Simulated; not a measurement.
# Sc: energies, forces and stress near the listed structure, part 2 of 2

How do energy, forces, pressure and gap of Sc change under further strains and shifts, distortions that keep the symmetry, other functionals? Each case is one self-consistent run.

DFT PBEsol, scalar-relativistic, plane waves, PAW. The steps go on from the part before.

**6. Another functional, on a distorted cell: r2SCAN**

The change: strain xx, yy, zz, yz, xz, xy = +2.6, +2.6, +2.6, +0.0, +0.0, +0.0 %.

Contents of input.yaml:

```yaml
crystal:
  lattice:
    - [-1.9661900861, 1.9661900861, 1.7614877566]
    - [1.9661900861, -1.9661900861, 1.7614877566]
    - [1.9661900861, 1.9661900861, -1.7614877566]
  atoms:
    - { symbol: Sc, position: [0.0, 0.0, 0.0] }
basis:
  ecutwfc: 500
kpoints:
  mp_grid: { grid: [16, 16, 16] }
hamiltonian:
  xc: r2scan
scf:
  occupations: { method: gaussian, width: 0.1 }
output:
  forces: true
  stress: true
  eigenvalues: true
```

Started as:

```sh
$ dft run input.yaml --threads 1 --pin off --max-ram 1331MiB --backend cpu --events-out ev --progress --plain --runs-dir out
```

What it wrote (excerpt; [...] marks lines left out):

```text
Warning: RAYON_NUM_THREADS=1 ignored (pool sized by the plan → 1); use --threads N
[...]
Pseudopotentials: kind: paw
Pseudopotential: Sc, paw, valence charge 11, recommended cutoff 500 eV (meta_gga), Sc.paw
Functional definition: r2SCAN
[...]
Crystal: 1 atoms, lattice volume = 27.239 Å³
Basis set: ecut = 500 eV, 671 PW (Γ), exchange–correlation on 100×100×100 points (64 copies of the dense FFT grid, shifted against one another)
Bands: 10, of which v1, the nominal top of the filled ones, is band 6 counted from 1 (5 counted from 0)
Symmetry: 16 space group operations
Space group: I4/mmm (ITA 139), of the structure as read, at distance tolerance 3.0e-5 Å
k-points: 349 of 4096
[...]
SCF iter   1: F=—  HF=-2140.454920 eV  |F-HF|=—  |Δ(HF+E_count)|=         —  Δρ=1.27e-2  dr2=4.97e-2  dr2_τ=2.01e-3  ethr=1.77e-3  ⟨swp⟩=4.2  Hψ=19083  notcnv=0
[...]
SCF iter   6: F=-2140.460202 eV  HF=-2140.460202 eV  |F-HF|=2.29e-10  |Δ(HF+E_count)|=   6.88e-8  Δρ=3.14e-6  dr2=1.43e-9  dr2_τ=1.62e-10  ethr=7.09e-10  ⟨swp⟩=2.9  Hψ=12914  notcnv=0
the search or the solves at the SCF's close seem to have found levels that the self-consistency loop had missed (the run counts 2). By its estimate they hold under 1e-12 electrons; where the run keeps them, the occupations were computed again with them
[...]
SCF converged after 6 iterations
Free energy (F): -2140.460202 eV
[...]
E sigma→0 (E₀):  -2140.454480 eV
Entropy (-TS):   -0.011444 eV (-11.444 meV/atom)
Fermi energy:    8.303233 eV
[...]
--- Forces (eV/Å), atoms counted from 1 ---
  atom   1  Sc    -0.00000000     0.00000000     0.00000000
[...]
--- Stress (GPa, compression-positive) ---
       -4.774061       0.000000      -0.000000
        0.000000      -4.774061      -0.000000
        0.000000       0.000000      -2.306957
  P = ⅓ Tr σ = -3.9517 GPa (-39.517 kbar)
--- Band table (eV; the first three rows and the last of 349) ---
  k-point 0: bands = ["-43.7384", "-21.2024", "-21.2024", "-21.1658", "2.9166", "9.4555", "10.1163", "10.1163", "10.6200", "11.3470"]
[...]
```

Run time: 17 s. Hardware: 1 thread of an Arm CPU, shared host; peak memory 0.46 GiB.

**7. A distortion that keeps the symmetry**

What differs from the listed cell: strain xx, yy, zz, yz, xz, xy = +3.9, +3.9, +5.4, +0.0, +0.0, +0.0 %.

Contents of input.yaml:

```yaml
crystal:
  lattice:
    - [-1.9926666938, 1.9926666938, 1.8109718991]
    - [1.9926666938, -1.9926666938, 1.8109718991]
    - [1.9926666938, 1.9926666938, -1.8109718991]
  atoms:
    - { symbol: Sc, position: [0.0, 0.0, 0.0] }
basis:
  ecutwfc: 420
kpoints:
  mp_grid: { grid: [16, 16, 16] }
hamiltonian:
  xc: pbesol
scf:
  occupations: { method: gaussian, width: 0.1 }
output:
  forces: true
  stress: true
  eigenvalues: true
  populations: true
```

Started as:

```sh
$ dft run input.yaml --threads 1 --pin off --max-ram 1331MiB --backend cpu --events-out ev --progress --plain --runs-dir out
```

What it wrote (excerpt; [...] marks lines left out):

```text
Warning: RAYON_NUM_THREADS=1 ignored (pool sized by the plan → 1); use --threads N
[...]
[... 2 set-up lines as earlier in the session ...]
Functional definition: PBEsol
[...]
Crystal: 1 atoms, lattice volume = 28.763 Å³
Basis set: ecut = 420 eV, 555 PW (Γ), exchange–correlation on 48×48×48 points (8 copies of the dense FFT grid, shifted against one another)
Bands: 10, of which v1, the nominal top of the filled ones, is band 6 counted from 1 (5 counted from 0)
[... 1 set-up line as earlier in the session ...]
Space group: I4/mmm (ITA 139), of the structure as read, at distance tolerance 3.1e-5 Å
k-points: 349 of 4096
[...]
SCF iter   1: F=—  HF=-2111.130696 eV  |F-HF|=—  |Δ(HF+E_count)|=         —  Δρ=4.25e-3  dr2=5.78e-3  ethr=1.77e-3  ⟨swp⟩=4.1  Hψ=18025  notcnv=0
[...]
SCF iter   6: F=-2111.128414 eV  HF=-2111.128414 eV  |F-HF|=1.88e-10  |Δ(HF+E_count)|=   1.28e-9  Δρ=9.55e-7  dr2=3.28e-10  ethr=8.51e-11  ⟨swp⟩=2.6  Hψ=11194  notcnv=0
[...]
SCF converged after 6 iterations
Free energy (F): -2111.128414 eV
[...]
E sigma→0 (E₀):  -2111.120937 eV
Entropy (-TS):   -0.014954 eV (-14.954 meV/atom)
Fermi energy:    7.598656 eV
[...]
--- Forces (eV/Å), atoms counted from 1 ---
  atom   1  Sc    -0.00000000    -0.00000000    -0.00000000
[...]
--- Stress (GPa, compression-positive) ---
       -7.756563       0.000000       0.000000
        0.000000      -7.756563       0.000000
        0.000000       0.000000      -7.304347
  P = ⅓ Tr σ = -7.6058 GPa (-76.058 kbar)
--- Band table (eV; the first three rows and the last of 349) ---
  k-point 0: bands = ["-42.1720", "-20.7362", "-20.7362", "-20.7151", "2.6988", "8.5298", "9.0358", "9.0358", "9.7015", "10.2551"]
[...]
--- Löwdin populations: 1 site ---
  site symbol       q [e]
     0     Sc     10.8103
  spilling = 0.017247 (of n_electrons = 11.000000)
```

Run time: 6.7 s. Hardware: 1 thread of an Arm CPU, shared host; peak memory 0.36 GiB.

Site by site:

```
atom  Löwdin electrons
 Sc1             10.81
```

The Löwdin counts miss 0.19 of the 11 electrons, which the atomic orbitals do not span, so they are no charges.

**8. A change within the space group**

The change: strain xx, yy, zz, yz, xz, xy = +7.0, +7.0, -2.0, +0.0, +0.0, +0.0 %.

Contents of input.yaml:

```yaml
crystal:
  lattice:
    - [-2.0507963642, 2.0507963642, 1.682701307]
    - [2.0507963642, -2.0507963642, 1.682701307]
    - [2.0507963642, 2.0507963642, -1.682701307]
  atoms:
    - { symbol: Sc, position: [0.0, 0.0, 0.0] }
basis:
  ecutwfc: 420
kpoints:
  mp_grid: { grid: [16, 16, 16] }
hamiltonian:
  xc: pbesol
scf:
  occupations: { method: gaussian, width: 0.1 }
output:
  forces: true
  stress: true
  eigenvalues: true
```

Started as:

```sh
$ dft run input.yaml --threads 1 --pin off --max-ram 1331MiB --backend cpu --events-out ev --progress --plain --runs-dir out
```

What it wrote (excerpt; [...] marks lines left out):

```text
Warning: RAYON_NUM_THREADS=1 ignored (pool sized by the plan → 1); use --threads N
[...]
[... 3 set-up lines as earlier in the session ...]
[...]
Crystal: 1 atoms, lattice volume = 28.308 Å³
Basis set: ecut = 420 eV, 569 PW (Γ), exchange–correlation on 48×48×48 points (8 copies of the dense FFT grid, shifted against one another)
Bands: 10, of which v1, the nominal top of the filled ones, is band 6 counted from 1 (5 counted from 0)
[... 2 set-up lines as earlier in the session ...]
k-points: 349 of 4096
[...]
SCF iter   1: F=—  HF=-2111.131207 eV  |F-HF|=—  |Δ(HF+E_count)|=         —  Δρ=3.33e-3  dr2=2.55e-3  ethr=1.77e-3  ⟨swp⟩=4.1  Hψ=17958  notcnv=0
[...]
SCF iter   6: F=-2111.130017 eV  HF=-2111.130017 eV  |F-HF|=6.37e-11  |Δ(HF+E_count)|=   1.45e-9  Δρ=7.97e-7  dr2=1.51e-10  ethr=6.96e-11  ⟨swp⟩=1.6  Hψ=10972  notcnv=0
[...]
SCF converged after 6 iterations
Free energy (F): -2111.130017 eV
[...]
E sigma→0 (E₀):  -2111.123816 eV
Entropy (-TS):   -0.012402 eV (-12.402 meV/atom)
Fermi energy:    7.767610 eV
[...]
--- Forces (eV/Å), atoms counted from 1 ---
  atom   1  Sc    -0.00000000     0.00000000    -0.00000000
[...]
--- Stress (GPa, compression-positive) ---
       -8.105873      -0.000000       0.000000
       -0.000000      -8.105873       0.000000
        0.000000       0.000000      -4.834396
  P = ⅓ Tr σ = -7.0154 GPa (-70.154 kbar)
--- Band table (eV; the first three rows and the last of 349) ---
  k-point 0: bands = ["-41.9125", "-20.4850", "-20.4850", "-20.4280", "2.8267", "8.4281", "9.4716", "9.5597", "9.5597", "10.6845"]
[...]
```

Run time: 5.2 s. Hardware: 1 thread of an Arm CPU, shared host; peak memory 0.37 GiB.

**9. Another functional, on a distorted cell: r2SCAN**

What differs from the listed cell: strain xx, yy, zz, yz, xz, xy = +4.6, +4.6, +3.1, +0.0, +0.0, +0.0 %.

Contents of input.yaml:

```yaml
crystal:
  lattice:
    - [-2.0054161103, 2.0054161103, 1.770865869]
    - [2.0054161103, -2.0054161103, 1.770865869]
    - [2.0054161103, 2.0054161103, -1.770865869]
  atoms:
    - { symbol: Sc, position: [0.0, 0.0, 0.0] }
basis:
  ecutwfc: 500
kpoints:
  mp_grid: { grid: [16, 16, 16] }
hamiltonian:
  xc: r2scan
scf:
  occupations: { method: gaussian, width: 0.1 }
output:
  forces: true
  stress: true
  eigenvalues: true
  populations: true
```

Started as:

```sh
$ dft run input.yaml --threads 1 --pin off --max-ram 1331MiB --backend cpu --events-out ev --progress --plain --runs-dir out
```

What it wrote (excerpt; [...] marks lines left out):

```text
Warning: RAYON_NUM_THREADS=1 ignored (pool sized by the plan → 1); use --threads N
[...]
[... 3 set-up lines as earlier in the session ...]
[...]
Crystal: 1 atoms, lattice volume = 28.488 Å³
Basis set: ecut = 500 eV, 703 PW (Γ), exchange–correlation on 100×100×100 points (64 copies of the dense FFT grid, shifted against one another)
Bands: 10, of which v1, the nominal top of the filled ones, is band 6 counted from 1 (5 counted from 0)
[... 2 set-up lines as earlier in the session ...]
k-points: 349 of 4096
[...]
SCF iter   1: F=—  HF=-2140.415955 eV  |F-HF|=—  |Δ(HF+E_count)|=         —  Δρ=1.26e-2  dr2=5.21e-2  dr2_τ=1.78e-3  ethr=1.77e-3  ⟨swp⟩=4.1  Hψ=19116  notcnv=0
[...]
the search or the solves at the SCF's close seem to have found levels that the self-consistency loop had missed (the run counts 2). By its estimate they hold under 1e-12 electrons; where the run keeps them, the occupations were computed again with them
[...]
SCF converged after 6 iterations
Free energy (F): -2140.418026 eV
[...]
E sigma→0 (E₀):  -2140.412116 eV
Entropy (-TS):   -0.011820 eV (-11.820 meV/atom)
Fermi energy:    7.843506 eV
[...]
--- Forces (eV/Å), atoms counted from 1 ---
  atom   1  Sc    -0.00000000     0.00000000     0.00000000
[...]
--- Stress (GPa, compression-positive) ---
       -6.607012       0.000000       0.000000
        0.000000      -6.607012      -0.000000
       -0.000000       0.000000      -3.779596
  P = ⅓ Tr σ = -5.6645 GPa (-56.645 kbar)
--- Band table (eV; the first three rows and the last of 349) ---
  k-point 0: bands = ["-44.3196", "-21.8006", "-21.8006", "-21.7581", "2.5494", "8.8977", "9.6135", "9.6135", "9.9896", "10.7636"]
[...]
--- Löwdin populations: 1 site ---
  site symbol       q [e]
     0     Sc     10.7743
  spilling = 0.020518 (of n_electrons = 11.000000)
```

Run time: 15 s. Hardware: 1 thread of an Arm CPU, shared host; peak memory 0.45 GiB.

By site:

```csv
atom,Löwdin electrons
Sc1,10.77
```

The Löwdin counts miss 0.23 of the 11 electrons, which the atomic orbitals do not span, so they are no charges.

**10. Results**

The summary covers parts 1 to 2.

| step | case | energy (meV/atom) | pressure (GPa) | largest force (eV/Å) | gap on the mesh (eV) |
| --- | --- | --- | --- | --- | --- |
| 2 | functional and cell changed: PBE | n/a | -2.5 | 0.00 | 0.00 |
| 3 | functional and cell changed: PBE | n/a | 0.4 | 0.00 | 0.00 |
| 4 | another functional, on a distorted cell: LDA | n/a | -1.6 | 0.00 | 0.00 |
| 5 | functional and cell changed: PBE | n/a | -5.5 | 0.00 | 0.00 |
| 6 | another functional, on a distorted cell: r2SCAN | n/a | -4.0 | 0.00 | 0.00 |
| 7 | a distortion that keeps the symmetry | +0.0 | -7.6 | 0.00 | 0.00 |
| 8 | a change within the space group | -2.9 | -7.0 | 0.00 | 0.00 |
| 9 | another functional, on a distorted cell: r2SCAN | n/a | -5.7 | 0.00 | 0.00 |

Energies are counted from step 7, with the smearing taken to zero. Other atoms or functionals have another zero of energy (n/a). A gap of 0.00 means none on the mesh at this level.

**Reading.** The distorted cells of the listed formula and level show no gap on the mesh.
